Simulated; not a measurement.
This session for a reaction energy of MnPbO3 from MnO and PbO2 with the program's Python interface holds a mistake.

The cells in order, each with its output:

In [1]:
```python
from collections import Counter
import warnings

import dft as az
import numpy as np
```

In [2]:
```python
POLARISED = {"MnPbO3 Pm-3m", "MnO Fm-3m"}


def compute(name, crystal):
    calc = (
        crystal.calculation()
        .functional("r2scan")
        .basis(21 * az.Ha)
        .kpoints(1, 1, 1)
        .occupations("gaussian", width=0.05)
        .scf(max_iterations=80)
        .stress()
    )
    if name in POLARISED:
        calc = calc.spin("collinear")
    return calc.run()
```

In [3]:
```python
def counts(outcome):
    return Counter(site.symbol for site in outcome.lattice.sites)
```

In [4]:
```python
def volume_per_atom(outcome):
    return abs(np.linalg.det(outcome.lattice.cell_ang)) / len(outcome.lattice.sites)
```

In [5]:
```python
warnings.simplefilter("ignore", az.DeckWarning)
```

In [6]:
```python
phases = {}
mnpbo3_pm_3m = (
    az.Lattice.of([3.914633, 0.0, 0.0], [0.0, 3.914633, 0.0], [0.0, 0.0, 3.914633])
    .atom("Mn", [0.5, 0.5, 0.5])
    .atom("Pb", [0.0, 0.0, 0.0])
    .atom("O", [0.0, 0.5, 0.5])
    .atom("O", [0.5, 0.0, 0.5])
    .atom("O", [0.5, 0.5, 0.0])
    .moments(Mn=4.0)
)
phases["MnPbO3 Pm-3m"] = mnpbo3_pm_3m
mno_fm_3m = (
    az.Lattice.of([0.0, 2.223, 2.223], [2.223, 0.0, 2.223], [2.223, 2.223, 0.0])
    .atom("Mn", [0.0, 0.0, 0.0])
    .atom("O", [0.5, 0.5, 0.5])
    .moments(Mn=4.0)
)
phases["MnO Fm-3m"] = mno_fm_3m
pbo2_fm_3m = (
    az.Lattice.of([0.0, 2.57, 2.57], [2.57, 0.0, 2.57], [2.57, 2.57, 0.0])
    .atom("Pb", [0.0, 0.0, 0.0])
    .atom("O", [0.25, 0.25, 0.25])
    .atom("O", [0.75, 0.75, 0.75])
)
phases["PbO2 Fm-3m"] = pbo2_fm_3m
```

In [7]:
```python
done = {name: compute(name, crystal) for name, crystal in phases.items()}
```

In [8]:
```python
# balance the reaction cell by cell
elements = sorted(counts(done["MnPbO3 Pm-3m"]))
matrix = np.array([[counts(done[name])[e] for name in ("MnO Fm-3m", "PbO2 Fm-3m")] for e in elements], float)
x = np.linalg.lstsq(matrix, [counts(done["MnPbO3 Pm-3m"])[e] for e in elements], rcond=None)[0]
energy = done["MnPbO3 Pm-3m"].report["energy_sigma0_ev"] - sum(k * done[name].report["energy_sigma0_ev"] for k, name in zip(x, ("MnO Fm-3m", "PbO2 Fm-3m")))
n = len(done["MnPbO3 Pm-3m"].lattice.sites)
before = sum(k * len(done[name].lattice.sites) * volume_per_atom(done[name]) for k, name in zip(x, ("MnO Fm-3m", "PbO2 Fm-3m"))) / n
print(f"{x[0]:.3f} cells of MnO Fm-3m + {x[1]:.3f} cells of PbO2 Fm-3m -> 1 cell of MnPbO3 Pm-3m")
print(f"reaction energy {1000 * energy / n:+.1f} meV/atom ({96.4853 * energy / n:+.2f} kJ per mole of atoms)")
print(f"volume per atom {before:.3f} -> {volume_per_atom(done['MnPbO3 Pm-3m']):.3f} A^3")
```
```text
1.000 cells of MnO Fm-3m + 1.000 cells of PbO2 Fm-3m -> 1 cell of MnPbO3 Pm-3m
reaction energy -3529.0 meV/atom (-340.50 kJ per mole of atoms)
volume per atom 11.184 -> 11.998 A^3
```

No error stopped it. What is wrong with the input all the same?

The fault: a single k-point is too coarse for this small cell. The change:

```diff
--- before
+++ after
@@
         .basis(21 * az.Ha)
-        .kpoints(1, 1, 1)
+        .scf(max_iterations=80)
+        .kpoints(spacing=0.14)
         .occupations("gaussian", width=0.05)
-        .scf(max_iterations=80)
         .stress()
```

Run as a notebook:

(earlier cells as before)

**Cell 2**
```python
POLARISED = {"MnPbO3 Pm-3m", "MnO Fm-3m"}


def compute(name, crystal):
    calc = (
        crystal.calculation()
        .functional("r2scan")
        .basis(21 * az.Ha)
        .scf(max_iterations=80)
        .kpoints(spacing=0.14)
        .occupations("gaussian", width=0.05)
        .stress()
    )
    if name in POLARISED:
        calc = calc.spin("collinear")
    return calc.run()
```

**Cell 3**
```python
def counts(outcome):
    return Counter(site.symbol for site in outcome.lattice.sites)
```

**Cell 4**
```python
def volume_per_atom(outcome):
    return abs(np.linalg.det(outcome.lattice.cell_ang)) / len(outcome.lattice.sites)
```

**Cell 5**
```python
warnings.simplefilter("ignore", az.DeckWarning)
```

**Cell 6**
```python
phases = {}
mnpbo3_pm_3m = (
    az.Lattice.of([3.914633, 0.0, 0.0], [0.0, 3.914633, 0.0], [0.0, 0.0, 3.914633])
    .atom("Mn", [0.5, 0.5, 0.5])
    .atom("Pb", [0.0, 0.0, 0.0])
    .atom("O", [0.0, 0.5, 0.5])
    .atom("O", [0.5, 0.0, 0.5])
    .atom("O", [0.5, 0.5, 0.0])
    .moments(Mn=4.0)
)
phases["MnPbO3 Pm-3m"] = mnpbo3_pm_3m
mno_fm_3m = (
    az.Lattice.of([0.0, 2.223, 2.223], [2.223, 0.0, 2.223], [2.223, 2.223, 0.0])
    .atom("Mn", [0.0, 0.0, 0.0])
    .atom("O", [0.5, 0.5, 0.5])
    .moments(Mn=4.0)
)
phases["MnO Fm-3m"] = mno_fm_3m
pbo2_fm_3m = (
    az.Lattice.of([0.0, 2.57, 2.57], [2.57, 0.0, 2.57], [2.57, 2.57, 0.0])
    .atom("Pb", [0.0, 0.0, 0.0])
    .atom("O", [0.25, 0.25, 0.25])
    .atom("O", [0.75, 0.75, 0.75])
)
phases["PbO2 Fm-3m"] = pbo2_fm_3m
```

**Cell 7**
```python
done = {name: compute(name, crystal) for name, crystal in phases.items()}
```

**Cell 8**
```python
# balance the reaction cell by cell
elements = sorted(counts(done["MnPbO3 Pm-3m"]))
matrix = np.array([[counts(done[name])[e] for name in ("MnO Fm-3m", "PbO2 Fm-3m")] for e in elements], float)
x = np.linalg.lstsq(matrix, [counts(done["MnPbO3 Pm-3m"])[e] for e in elements], rcond=None)[0]
energy = done["MnPbO3 Pm-3m"].report["energy_sigma0_ev"] - sum(k * done[name].report["energy_sigma0_ev"] for k, name in zip(x, ("MnO Fm-3m", "PbO2 Fm-3m")))
n = len(done["MnPbO3 Pm-3m"].lattice.sites)
before = sum(k * len(done[name].lattice.sites) * volume_per_atom(done[name]) for k, name in zip(x, ("MnO Fm-3m", "PbO2 Fm-3m"))) / n
print(f"{x[0]:.3f} cells of MnO Fm-3m + {x[1]:.3f} cells of PbO2 Fm-3m -> 1 cell of MnPbO3 Pm-3m")
print(f"reaction energy {1000 * energy / n:+.1f} meV/atom ({96.4853 * energy / n:+.2f} kJ per mole of atoms)")
print(f"volume per atom {before:.3f} -> {volume_per_atom(done['MnPbO3 Pm-3m']):.3f} A^3")
```
Output:
```text
1.000 cells of MnO Fm-3m + 1.000 cells of PbO2 Fm-3m -> 1 cell of MnPbO3 Pm-3m
reaction energy -408.0 meV/atom (-39.37 kJ per mole of atoms)
volume per atom 11.184 -> 11.998 A^3
```

The magnetic order follows from the starting moments and needn't be the lowest. Without a Hubbard U or exact exchange, semilocal functionals often make such 3d compounds metallic or too weakly gapped. Spin-orbit coupling, which matters for elements this heavy, is left out. r2SCAN tends to overestimate the moments of itinerant magnets. The cells come from databases of deposited and of computed structures, and not all need be stable phases. The reactants and the product are the structures named, not necessarily the lowest of each compound, so sign and change of volume hang on that choice. Magnetic phases start from parallel moments and may not end in their lowest magnetic state. A semilocal functional's error on such energies is often 0.05 to 0.1 eV an atom, and 0.1 to 0.3 eV against gases such as O2 or F2. Timing: 120 s on 1 thread of Arm Neoverse V2, on a shared host, peak memory 0.82 GiB.
